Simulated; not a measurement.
# ZrTi2N3: one candidate of a structure search

Where does this trial cell of ZrTi2N3 go when cell and atoms are let free?

Computed with an electronic-structure code (DFT PBE, scalar-relativistic, plane waves, PAW, unless a step's input says otherwise).

## Step 1: The starting structure

The structure is hexagonal, space group P6_3/mmc (No. 194). Conventional cell: a = 3.243 Å, b = 3.243 Å, c = 16.757 Å, α = 90.00°, β = 90.00°, γ = 120.00°. Zr (site symmetry -6m2) has 6 N at 2.34 Å as nearest neighbours. Ti (site symmetry 3m) is surrounded by 6 N at 2.34 Å. Around N (site symmetry 3m) lie 3 Zr at 2.34 Å and 3 Ti at 2.34 Å. N (site symmetry -3m) is surrounded by 6 Ti at 2.34 Å.

Structure file:

```xyz
12
Lattice="3.2427 0.0000 0.0000 -1.6213 2.8083 0.0000 0.0000 0.0000 16.7570" Properties=species:S:1:pos:R:3 pbc="T T T"
Zr    0.0000    1.8722    4.1893
Zr    1.6213    0.9361   12.5678
Ti    0.0000    1.8722   15.3606
Ti    0.0000    1.8722    9.7749
Ti    1.6213    0.9361    1.3964
Ti    1.6213    0.9361    6.9821
N     0.0000    0.0000   13.9642
N     0.0000    0.0000    2.7928
N     0.0000    0.0000    8.3785
N     0.0000    0.0000    0.0000
N     0.0000    0.0000    5.5857
N     0.0000    0.0000   11.1714
```

The start is an ordering of an alloy on its end members' structure types: elements ordered on the sites of the ZrN type, Ti/Zr on Zr (P6_3/mmc, No. 194).

## Step 2: A first look at the guess

Input file input.yaml:

```yaml
crystal:
  lattice:
    - [3.24269166, 0.0, 0.0]
    - [-1.62134583, 2.80825335, 0.0]
    - [0.0, 0.0, 16.75703673]
  atoms:
    - { symbol: Zr, position: [0.33333333, 0.66666667, 0.25] }
    - { symbol: Zr, position: [0.66666667, 0.33333333, 0.75] }
    - { symbol: Ti, position: [0.33333333, 0.66666667, 0.91666667], spin: 1.0 }
    - { symbol: Ti, position: [0.33333333, 0.66666667, 0.58333333], spin: 1.0 }
    - { symbol: Ti, position: [0.66666667, 0.33333333, 0.08333333], spin: 1.0 }
    - { symbol: Ti, position: [0.66666667, 0.33333333, 0.41666667], spin: 1.0 }
    - { symbol: "N", position: [0.0, 0.0, 0.83333333] }
    - { symbol: "N", position: [0.0, 0.0, 0.16666667] }
    - { symbol: "N", position: [0.0, 0.0, 0.5] }
    - { symbol: "N", position: [0.0, 0.0, 0.0] }
    - { symbol: "N", position: [0.0, 0.0, 0.33333333] }
    - { symbol: "N", position: [0.0, 0.0, 0.66666667] }
basis:
  ecutwfc: 420
kpoints:
  mp_grid: { grid: [6, 6, 1] }
hamiltonian:
  xc: pbe
scf:
  occupations: { method: gaussian, width: 0.1 }
  lower_state_search: "off"
output:
  forces: true
  stress: true
  eigenvalues: true
  populations: true
magnetization:
  spin_polarized: true
```

Run with:

```console
dft run input.yaml --threads 1 --pin off --max-ram 2560MiB --backend cpu --events-out ev --progress --plain --runs-dir out
```

Log, cut to the lines that bear on the results:

```text
Warning: RAYON_NUM_THREADS=1 ignored (pool sized by the plan → 1); use --threads N
[...]
Pseudopotentials: kind: paw
Pseudopotential: Zr, paw, valence charge 12, recommended cutoff 420 eV (normal), Zr.paw
Pseudopotential: Ti, paw, valence charge 12, recommended cutoff 420 eV (normal), Ti.paw
Pseudopotential: N, paw, valence charge 5, recommended cutoff 420 eV (normal), N.paw
Functional definition: PBE
[...]
Crystal: 12 atoms, lattice volume = 152.595 Å³
Basis set: ecut = 420 eV, 3057 PW (Γ), exchange–correlation on 48×48×240 points (8 copies of the dense FFT grid, shifted against one another)
Bands: 65, of which v1, the nominal top of the filled ones, is band 51 counted from 1 (50 counted from 0)
Symmetry: 24 space group operations
Space group: P63/mmc (ITA 194), of the structure as read, at distance tolerance 5.3e-5 Å
[...]
WARN: the starting moments were not kept: the SCF closed with an absolute magnetisation of 1.3e-5 μB, where they sum to 4 μB in size (4 sites). That is at most 0.1 of that sum. Measured as dr2_m measures the in/out step, that magnetisation stands 9.1e-12 eV from none, at or under the [...]
  atom   6  Ti     0.00000000    -0.00000000     0.37831874
  atom   7  N      0.00000000    -0.00000000     0.67159287
  atom   8  N      0.00000000     0.00000000    -0.67159287
[...]
--- Stress (GPa, compression-positive) ---
      -32.668869       0.000000       0.000000
        0.000000     -32.668869       0.000000
        0.000000       0.000000     -30.928540
  P = ⅓ Tr σ = -32.0888 GPa (-320.888 kbar)
--- Band table (eV; the first three rows and the last of 14) ---
[...]
--- Löwdin populations: 12 sites ---
  site symbol       q [e]    m [muB]
     0     Zr     11.1955     0.0000
     1     Zr     11.1955     0.0000
     2     Ti     11.0683     0.0000
     3     Ti     11.0683     0.0000
     4     Ti     11.0683     0.0000
     5     Ti     11.0683     0.0000
     6      N      5.7838    -0.0000
     7      N      5.7838    -0.0000
     8      N      5.8446    -0.0000
     9      N      5.8446    -0.0000
    10      N      5.7838    -0.0000
    11      N      5.7838    -0.0000
  spilling = 0.005014 (of n_electrons = 102.000000)
```

Run time: 24 s. Hardware: 1 thread of Intel Xeon Platinum 8375C at 2.90GHz (Ice Lake), shared host; peak memory 0.59 GiB.

Site by site:

```csv
atom,Löwdin electrons
Zr1,11.20
Zr2,11.20
Ti3,11.07
Ti4,11.07
Ti5,11.07
Ti6,11.07
N7,5.78
N8,5.78
N9,5.84
N10,5.84
N11,5.78
N12,5.78
```

The Löwdin counts miss 0.51 of the 102 electrons, which the atomic orbitals do not span, so they are no charges.

From the probe: pressure -32.1 GPa, largest force 0.67 eV/Å, gap on this mesh none (metal). A cheap, loose relaxation comes first.

(Continued in part 2 of 4.)
